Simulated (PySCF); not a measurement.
**Ways to converge the SCF of PtS2**

Do solver options change the result for PtS2, or only the number of cycles?

Method: each script names its method and basis; program: PySCF 2.14.0.

5 further runs of the same task are left out: 1 for a known fault of the program, 4 that didn't finish.

## (1) The system as given

PtS2: 3 atoms, charge 0, spin multiplicity 1.

Bond lengths: Pt1–S2 2.079 Å, Pt1–S3 2.079 Å. Angles: S2–Pt1–S3 180.0°.

As a file:

```xyz
3
charge 0, multiplicity 1
Pt    0.0000    0.0000    0.0000
S     0.0000    0.0000    2.0792
S     0.0000    0.0000   -2.0792
```

## (2) Base script

input.py

```python
from pyscf import gto, dft

mol = gto.M(
    atom='Pt 0 0 0; S 0 0 2.0792; S 0 0 -2.0792',
    basis='crenbl',
    ecp={'Pt': 'crenbl', 'S': 'crenbl'},
    charge=0,
    spin=0,
    verbose=4,
)
mf = dft.RKS(mol, xc='bp86')
mf.level_shift = 0.3
mf.kernel()
mf.dip_moment()
print('orbital energies (hartree):', mf.mo_energy[..., max(0, mol.nelec[1]-3):mol.nelec[0]+3].round(4))
```

Launch:

```bash
> OMP_NUM_THREADS=1 python input.py
```

Its log is not repeated here.

In short: E(SCF) = -140.163570 Eh, μ = 0.00 D.

## (3) Second-order solver on

Variant 1 changes second-order solver: off → on.

input.py: that of step 2 with these lines changed.

```diff
@@ -12,2 +12,3 @@
 mf.level_shift = 0.3
+mf = mf.newton()
 mf.kernel()
```

Launch:

```bash
> OMP_NUM_THREADS=1 python input.py
```

Log:

```text
PySCF version 2.14.0

[INPUT] verbose = 4
[INPUT] num. atoms = 3
[INPUT] num. electrons = 30
[INPUT] charge = 0
[INPUT] spin (= nelec alpha-beta = 2S) = 0
[INPUT] symmetry False subgroup None
[INPUT] Mole.unit = angstrom
[INPUT] Symbol           X                Y                Z      unit          X                Y                Z       unit  Magmom
[INPUT]  1 Pt     0.000000000000   0.000000000000   0.000000000000 AA    0.000000000000   0.000000000000   0.000000000000 Bohr   0.0
[INPUT]  2 S      0.000000000000   0.000000000000   2.079200000000 AA    0.000000000000   0.000000000000   3.929118558196 Bohr   0.0
[INPUT]  3 S      0.000000000000   0.000000000000  -2.079200000000 AA    0.000000000000   0.000000000000  -3.929118558196 Bohr   0.0

nuclear repulsion = 59.555342129319
number of shells = 30
number of NR pGTOs = 72
number of NR cGTOs = 72
basis = crenbl
ecp = {'Pt': 'crenbl', 'S': 'crenbl'}

******** <class 'pyscf.soscf.newton_ah.SecondOrderRKS'> ********
method = SecondOrderRKS
initial guess = minao
damping factor = 0
level_shift factor = 0.3
DIIS = <class 'pyscf.scf.diis.CDIIS'>
diis_start_cycle = 1
diis_space = 8
diis_damp = 0
SCF conv_tol = 1e-09
SCF conv_tol_grad = None
SCF max_cycles = 50
direct_scf = True
direct_scf_tol = 1e-13
XC library pyscf.dft.libxc version 7.0.0
    S. Lehtola, C. Steigemann, M. J.T. Oliveira, and M. A.L. Marques.,  SoftwareX 7, 1–5 (2018)
XC functionals = bp86
    A. D. Becke.,  Phys. Rev. A 38, 3098 (1988)
    J. P. Perdew.,  Phys. Rev. B 33, 8822 (1986)
radial grids:
    Treutler-Ahlrichs [JCP 102, 346 (1995); DOI:10.1063/1.469408] (M4) radial grids

becke partition: Becke, JCP 88, 2547 (1988); DOI:10.1063/1.454033
pruning grids: <function nwchem_prune>
grids dens level: 3
symmetrized grids: False
atomic radii adjust function: <function treutler_atomic_radii_adjust>
small_rho_cutoff = 0
******** <class 'pyscf.dft.rks.RKS'> Newton solver flags ********
SCF tol = 1e-09
conv_tol_grad = None
max. SCF cycles = 50
direct_scf = True
direct_scf_tol = 1e-13
max_cycle_inner = 12
max_stepsize = 0.05
ah_start_tol = 1e+09
ah_level_shift = 0
ah_conv_tol = 1e-12
ah_lindep = 1e-14
ah_start_cycle = 1
ah_max_cycle = 40
ah_grad_trust_region = 2.5
kf_interval = 4
kf_trust_region = 5
canonicalization = True
Set conv_tol_grad to 3.16228e-05
Initial guess from minao.
tot grids = 62072
  HOMO = -0.541463143184064  LUMO = -0.4980755780602  gap/eV = 1.18064
Initial guess E= -139.116068065412  |g|= 2.40056
macro= 0  E= -139.994700696491  delta_E= -0.878633  |g|= 3.36287  3 KF 15 JK
macro= 1  E= -140.163139318812  delta_E= -0.168439  |g|= 0.0775519  3 KF 10 JK
macro= 2  E= -140.163569591321  delta_E= -0.000430273  |g|= 4.57637e-05  3 KF 11 JK
macro= 3  E= -140.163569591322  delta_E= -1.3074e-12  |g|= 7.54129e-06  1 KF 2 JK
Canonicalize SCF orbitals
macro X = 4  E=-140.163569591322  |g|= 7.54129e-06  total 11 KF 43 JK
converged SCF energy = -140.163569591322
Dipole moment(X, Y, Z, Debye): -0.00000,  0.00000, -0.00000
orbital energies (hartree): [-0.275  -0.275  -0.2624 -0.2067 -0.2067  0.0191]
```

Run time: 17 s. Hardware: 1 thread of Arm Neoverse N1, shared host; peak memory 0.33 GiB.

Result: E(SCF) = -140.163570 Eh (no change), 4 macro-iterations, μ = 0.00 D.

## (4) Point-group symmetry on

Variant 2 changes point-group symmetry: off → on.

input.py: that of step 2 with these lines changed.

```diff
@@ -8,2 +8,3 @@
     spin=0,
+    symmetry=True,
     verbose=4,
```

Launch:

```bash
> OMP_NUM_THREADS=1 python input.py
```

Log:

```text
[... 7 set-up lines left out, the same as in an earlier log ...]
[INPUT] symmetry True subgroup None
[... 7 set-up lines left out, the same as in an earlier log ...]
point group symmetry = Dooh
symmetry origin: [0. 0. 0.]
symmetry axis x: [1. 0. 0.]
symmetry axis y: [0. 1. 0.]
symmetry axis z: [0. 0. 1.]
num. orbitals of irrep A1g = 17
num. orbitals of irrep E1gx = 8
num. orbitals of irrep E1gy = 8
num. orbitals of irrep A1u = 13
num. orbitals of irrep E1uy = 9
num. orbitals of irrep E1ux = 9
num. orbitals of irrep E2gx = 4
num. orbitals of irrep E2gy = 4
[... 6 set-up lines left out, the same as in an earlier log ...]
******** <class 'pyscf.dft.rks_symm.SymAdaptedRKS'> ********
method = SymAdaptedRKS
[... 23 set-up lines left out, the same as in an earlier log ...]
symmetrized grids: True
[... 2 set-up lines left out, the same as in an earlier log ...]
Freeze 0 electrons in irreps []
    30 free electrons in irreps A1g E1gx E1gy A1u E1uy E1ux E2gx E2gy
Set gradient conv threshold to 3.16228e-05
[... 2 set-up lines left out, the same as in an earlier log ...]
init E= -89.9953299990672
HOMO (E1ux) = -0.431199235187361  LUMO (E1gy) = -0.36429446153432  gap/eV = 1.82057
cycle= 1 E= -139.56854052112  delta_E= -49.6  |g|= 1.86  |ddm|= 47.6
HOMO (E2gy) = 0.184064219902257  LUMO (E1gy) = 0.282859021350814  gap/eV = 2.68834
cycle= 2 E= -137.962833967343  delta_E= 1.61  |g|=  3.3  |ddm|= 9.57
HOMO (E1ux) = -0.268385507277464  LUMO (E1gy) = 0.067015235104375  gap/eV = 9.12672
cycle= 3 E= -139.826909173824  delta_E= -1.86  |g|= 1.23  |ddm|= 5.99
HOMO (E1ux) = -0.281940969506586  LUMO (E1gy) = 0.0701899569254834  gap/eV = 9.58197
cycle= 4 E= -140.132741730476  delta_E= -0.306  |g|= 0.35  |ddm|= 1.53
HOMO (A1g) = -0.266098853781476  LUMO (E1gy) = 0.089273968222734  gap/eV = 9.67019
cycle= 5 E= -140.156325301626  delta_E= -0.0236  |g|= 0.15  |ddm|= 0.233
HOMO (A1g) = -0.266457163665245  LUMO (E1gy) = 0.0922707282184223  gap/eV = 9.76148
cycle= 6 E= -140.162619677814  delta_E= -0.00629  |g|= 0.0427  |ddm|= 0.101
HOMO (A1g) = -0.264738395145448  LUMO (E1gy) = 0.0917793870335668  gap/eV = 9.70134
cycle= 7 E= -140.163385223622  delta_E= -0.000766  |g|= 0.0161  |ddm|= 0.0927
HOMO (A1g) = -0.262148693791365  LUMO (E1gy) = 0.0935088280264529  gap/eV = 9.67793
cycle= 8 E= -140.163468411805  delta_E= -8.32e-05  |g|= 0.0168  |ddm|= 0.0774
HOMO (A1g) = -0.262312268252997  LUMO (E1gy) = 0.0934130867056442  gap/eV = 9.67978
cycle= 9 E= -140.163523063816  delta_E= -5.47e-05  |g|= 0.0122  |ddm|= 0.0237
HOMO (A1g) = -0.262473489726394  LUMO (E1gy) = 0.09328802123734  gap/eV = 9.68076
cycle= 10 E= -140.163551824251  delta_E= -2.88e-05  |g|= 0.00759  |ddm|= 0.00822
HOMO (A1g) = -0.26245577497446  LUMO (E1gy) = 0.0932901166561159  gap/eV = 9.68034
cycle= 11 E= -140.163562715242  delta_E= -1.09e-05  |g|= 0.00477  |ddm|= 0.00424
HOMO (A1g) = -0.262438593290184  LUMO (E1gy) = 0.0932871310975479  gap/eV = 9.67979
cycle= 12 E= -140.163566807705  delta_E= -4.09e-06  |g|= 0.00305  |ddm|= 0.00233
HOMO (A1g) = -0.262439012735869  LUMO (E1gy) = 0.0932862758602352  gap/eV = 9.67978
cycle= 13 E= -140.16356847946  delta_E= -1.67e-06  |g|= 0.00194  |ddm|= 0.00117
HOMO (A1g) = -0.262437409439941  LUMO (E1gy) = 0.0932849906906497  gap/eV = 9.67970
cycle= 14 E= -140.163569145157  delta_E= -6.66e-07  |g|= 0.00123  |ddm|= 0.000642
HOMO (A1g) = -0.262436893658362  LUMO (E1gy) = 0.0932852464913758  gap/eV = 9.67969
cycle= 15 E= -140.163569412793  delta_E= -2.68e-07  |g|= 0.000777  |ddm|= 0.000364
HOMO (A1g) = -0.262437553309565  LUMO (E1gy) = 0.0932844798672169  gap/eV = 9.67969
cycle= 16 E= -140.163569520721  delta_E= -1.08e-07  |g|= 0.000488  |ddm|= 0.000212
HOMO (A1g) = -0.262437160771557  LUMO (E1gy) = 0.0932847825421226  gap/eV = 9.67969
cycle= 17 E= -140.163569563347  delta_E= -4.26e-08  |g|= 0.000307  |ddm|= 0.000129
HOMO (A1g) = -0.262437080520474  LUMO (E1gy) = 0.0932847477652909  gap/eV = 9.67968
cycle= 18 E= -140.163569580206  delta_E= -1.69e-08  |g|= 0.000194  |ddm|= 7.86e-05
HOMO (A1g) = -0.262437086181212  LUMO (E1gy) = 0.0932847389310621  gap/eV = 9.67968
cycle= 19 E= -140.163569586918  delta_E= -6.71e-09  |g|= 0.000122  |ddm|= 4.83e-05
HOMO (A1g) = -0.262437096744943  LUMO (E1gy) = 0.0932847229467454  gap/eV = 9.67968
cycle= 20 E= -140.163569589584  delta_E= -2.67e-09  |g|= 7.68e-05  |ddm|= 3e-05
HOMO (A1g) = -0.262437103121243  LUMO (E1gy) = 0.0932847182225132  gap/eV = 9.67968
cycle= 21 E= -140.163569590645  delta_E= -1.06e-09  |g|= 4.83e-05  |ddm|= 1.87e-05
HOMO (A1g) = -0.262437104387831  LUMO (E1gy) = 0.0932847159246791  gap/eV = 9.67968
cycle= 22 E= -140.163569591066  delta_E= -4.21e-10  |g|= 3.02e-05  |ddm|= 1.17e-05
HOMO (A1g) = -0.262443804931307  LUMO (E1gy) = -0.206718076694223  gap/eV = 1.51637
Extra cycle  E= -140.163569584966  delta_E= 6.1e-09  |g|= 0.000169  |ddm|= 0.000256
converged SCF energy = -140.163569584966
Dipole moment(X, Y, Z, Debye):  0.00000,  0.00000,  0.00000
orbital energies (hartree): [-0.275  -0.275  -0.2624 -0.2067 -0.2067  0.0191]
```

Wall time 10 s (1 thread of Arm Neoverse N1, shared host).

Outcome: E(SCF) = -140.163570 Eh (no change), μ = 0.00 D.

## (5) Side by side

```tsv
run	E(SCF) (hartree)	from base (eV)	cycles	gap (eV)	SCF dipole (D)
base	-140.163570	0	22	1.52	0.00
second-order solver on	-140.163570	0.0000	4 macro	1.52	0.00
point-group symmetry on	-140.163570	0.0000	22	1.52	0.00
```

Wall time on 1 thread of Arm Neoverse N1, shared host, start-up included: base 10 s; second-order solver on 17 s; point-group symmetry on 10 s.

Distance from each run's final energy (log10 hartree) by cycle:

```tsv
run	cycle 1	cycle 2	cycle 3	cycle 5	cycle 8	cycle 12
base	-0.2	0.3	-0.5	-2.1	-4.0	-5.6
second-order solver on	-0.8	-3.4	< -11	done	done	done
point-group symmetry on	-0.2	0.3	-0.5	-2.1	-4.0	-5.6
```

In words: The SCF energy stays the same, to the digits that matter, with second-order solver on or point-group symmetry on.
